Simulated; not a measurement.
# Molecular dynamics of Na$_{7}$C$_{8}$O$_{20}$, charge -1

Input:

```yaml
accuracy: low
crystal:
  lattice:
    - [5.8128, 0.0, 0.0]
    - [0.0, 5.4219, 0.0]
    - [-0.842602, 0.0, 9.650385]
  atoms:
    - { symbol: Na, position: [0.28627806, 0.37945423, 0.88077887] }
    - { symbol: Na, position: [0.1858826, 0.9922068, 0.12815161] }
    - { symbol: Na, position: [0.20028096, 0.71443315, 0.43311648] }
    - { symbol: C, position: [0.07094122, 0.73750272, 0.66471031] }
    - { symbol: C, position: [0.38759371, 0.23936708, 0.34127481] }
    - { symbol: C, position: [0.47545338, 0.03983135, 0.85257646] }
    - { symbol: C, position: [-0.00812267, 0.49653189, 0.16128012] }
    - { symbol: O, position: [-0.00493771, 0.79550758, 0.80846459] }
    - { symbol: O, position: [0.45579113, 0.2828404, 0.204733] }
    - { symbol: O, position: [-0.02358184, 0.19891137, 0.80296678] }
    - { symbol: O, position: [0.48212121, 0.70546452, 0.22635213] }
    - { symbol: O, position: [0.13457138, 0.53264797, 0.68157445] }
    - { symbol: O, position: [0.2921394, 0.02892016, 0.34077995] }
    - { symbol: O, position: [0.01993638, 0.91318114, 0.57570322] }
    - { symbol: O, position: [0.42020572, 0.41328954, 0.43180517] }
    - { symbol: O, position: [0.41366666, 0.05097511, 0.97820071] }
    - { symbol: O, position: [0.09546414, 0.50890326, 0.05287521] }
    - { symbol: Na, position: [0.76851144, 0.48288092, 0.87462988] }
    - { symbol: Na, position: [0.66000348, 0.98233655, 0.16476872] }
    - { symbol: Na, position: [0.76628347, 0.21586959, 0.59213839] }
    - { symbol: Na, position: [0.68558834, 0.70234595, 0.41829356] }
    - { symbol: C, position: [0.55963996, 0.77241657, 0.65462749] }
    - { symbol: C, position: [0.88505489, 0.25480769, 0.33676016] }
    - { symbol: C, position: [0.92839775, 0.01659185, 0.86579941] }
    - { symbol: C, position: [0.53254939, 0.51624749, 0.15854073] }
    - { symbol: O, position: [0.48112525, 0.80295579, 0.79707001] }
    - { symbol: O, position: [0.94586881, 0.27838463, 0.20955178] }
    - { symbol: O, position: [0.52285083, 0.22804045, 0.77796316] }
    - { symbol: O, position: [0.92291599, 0.69262525, 0.21913071] }
    - { symbol: O, position: [0.70448549, 0.6087858, 0.64952479] }
    - { symbol: O, position: [0.77232723, 0.07340531, 0.36651287] }
    - { symbol: O, position: [0.50270382, 0.9171246, 0.55104648] }
    - { symbol: O, position: [0.92535817, 0.43919488, 0.41557258] }
    - { symbol: O, position: [0.85576534, -0.02812136, 0.97880168] }
    - { symbol: O, position: [0.63587307, 0.50050804, 0.06187379] }
total_charge: -1
basis:
  ecutwfc: 420.0
kpoints:
  mp_grid: { grid: [2, 2, 1] }
hamiltonian:
  xc: lda
scf:
  occupations: { method: fermi_dirac, width: 0.05 }
  lower_state_search: "off"
md:
  timestep: 1
  n_steps: 400
  ensemble: nve
  temperature: 1950.0
  initial_velocities: maxwell_boltzmann
  seed: 67039
```

Run as:

```bash
$ dft run input.yaml --threads 2 --pin off --max-ram 5120MiB --backend cpu --events-out ev --progress --plain --runs-dir out
```

It goes on from the last frame of an earlier run, with new velocities.

Output, in part (step lines):

```
md step     0: t =     0.00 fs  T =  1950.0 K  F+E_penalty+E_count = -23305.62002070 eV  E_kin = 8.569938 eV  conserved = -23297.05008277 eV  (11 SCF iters)
md step     1: t =     1.00 fs  T =  2014.6 K  F+E_penalty+E_count = -23305.90947929 eV  E_kin = 8.853775 eV  conserved = -23297.05570430 eV  (9 SCF iters)
md step     2: t =     2.00 fs  T =  2032.8 K  F+E_penalty+E_count = -23305.99007784 eV  E_kin = 8.933877 eV  conserved = -23297.05620101 eV  (9 SCF iters)
md step     3: t =     3.00 fs  T =  2001.7 K  F+E_penalty+E_count = -23305.84869433 eV  E_kin = 8.797251 eV  conserved = -23297.05144361 eV  (9 SCF iters)
md step     4: t =     4.00 fs  T =  1937.6 K  F+E_penalty+E_count = -23305.55803750 eV  E_kin = 8.515586 eV  conserved = -23297.04245164 eV  (9 SCF iters)
md step     5: t =     5.00 fs  T =  1870.8 K  F+E_penalty+E_count = -23305.25551618 eV  E_kin = 8.221933 eV  conserved = -23297.03358284 eV  (6 SCF iters)
md step     6: t =     6.00 fs  T =  1829.9 K  F+E_penalty+E_count = -23305.07328545 eV  E_kin = 8.041963 eV  conserved = -23297.03132197 eV  (5 SCF iters)
md step     7: t =     7.00 fs  T =  1822.0 K  F+E_penalty+E_count = -23305.04471481 eV  E_kin = 8.007307 eV  conserved = -23297.03740739 eV  (5 SCF iters)
[... lines left out ...]
```

The steps, from the saved trajectory:

| time (fs) | T (K) | potential energy less start (eV) | conserved less start (meV/atom) |
| --- | --- | --- | --- |
| 0.0 | 1950 | 0.000 | 0.00 |
| 13.0 | 1699 | 1.129 | 0.71 |
| 26.0 | 1771 | 0.798 | 0.33 |
| 39.0 | 1406 | 2.408 | 0.42 |
| 52.0 | 1501 | 1.983 | 0.21 |
| 65.0 | 1749 | 0.883 | -0.08 |
| 78.0 | 1466 | 2.130 | 0.04 |
| 91.0 | 1601 | 1.543 | 0.29 |
| 104.0 | 1686 | 1.169 | 0.31 |
| 117.0 | 1474 | 2.102 | 0.26 |
| 130.0 | 1720 | 1.024 | 0.36 |
| 143.0 | 1424 | 2.329 | 0.50 |
| 156.0 | 1366 | 2.587 | 0.62 |
| 169.0 | 1652 | 1.326 | 0.45 |
| 182.0 | 1529 | 1.862 | 0.34 |
| 195.0 | 1754 | 0.861 | -0.04 |
| 208.0 | 1657 | 1.294 | 0.23 |
| 221.0 | 1634 | 1.396 | 0.24 |
| 234.0 | 1640 | 1.373 | 0.31 |
| 247.0 | 1414 | 2.374 | 0.54 |
| 260.0 | 1404 | 2.416 | 0.50 |
| 273.0 | 1641 | 1.376 | 0.46 |
| 286.0 | 1523 | 1.894 | 0.44 |
| 299.0 | 1355 | 2.626 | 0.32 |
| 312.0 | 1571 | 1.669 | 0.15 |
| 325.0 | 1709 | 1.077 | 0.51 |
| 338.0 | 1616 | 1.482 | 0.44 |
| 351.0 | 1792 | 0.701 | 0.17 |
| 364.0 | 1220 | 3.222 | 0.46 |
| 377.0 | 1710 | 1.056 | 0.02 |
| 390.0 | 1769 | 0.809 | 0.39 |

The run went to its last step. The conserved energy stayed within 0.71 meV per atom of its start (net change 0.39 meV per atom), so the integration is sound. A run of 0.4 ps of so small a system gives no equilibrium averages. Limits of this set-up: coarse k mesh, low accuracy level, charged cell in a uniform background, uncorrected.

Mean squared displacements from the first frame to the last, about the centre of mass: Na 0.17 Å², C 0.07 Å², O 0.16 Å².

Last frame:

```xyz
35
Lattice="5.8128 0.0000 0.0000 0.0000 5.4219 0.0000 -0.8426 0.0000 9.6504" Properties=species:S:1:pos:R:3
Na 0.930 2.611 8.288
Na 1.214 5.364 1.169
Na 0.637 3.760 4.447
C -0.574 4.074 6.597
C 2.004 1.322 3.389
C 2.132 0.151 8.172
C -0.028 2.806 1.482
O -0.808 4.242 7.874
O 2.263 1.596 2.050
O -0.482 0.926 7.561
O 2.178 3.879 2.212
O 0.151 2.984 6.562
O 1.237 0.401 3.298
O -0.959 4.685 5.512
O 2.480 2.085 4.168
O 1.530 0.136 9.260
O 0.605 2.706 0.513
Na 3.724 2.487 8.567
Na 3.789 5.742 1.098
Na 3.917 1.168 5.638
Na 4.055 3.648 3.892
C 2.572 4.034 6.480
C 4.825 1.312 3.245
C 4.950 0.130 8.331
C 2.707 2.870 1.633
O 2.571 4.198 7.853
O 5.089 1.568 1.970
O 2.705 0.995 7.528
O 5.525 3.708 2.339
O 3.177 3.031 6.236
O 4.069 0.400 3.528
O 2.014 4.792 5.813
O 5.327 2.114 4.067
O 4.472 0.358 9.482
O 3.272 2.878 0.509
```

The run took 25 min on 2 threads of Arm Neoverse V1, on a shared host, peak memory 0.87 GiB.
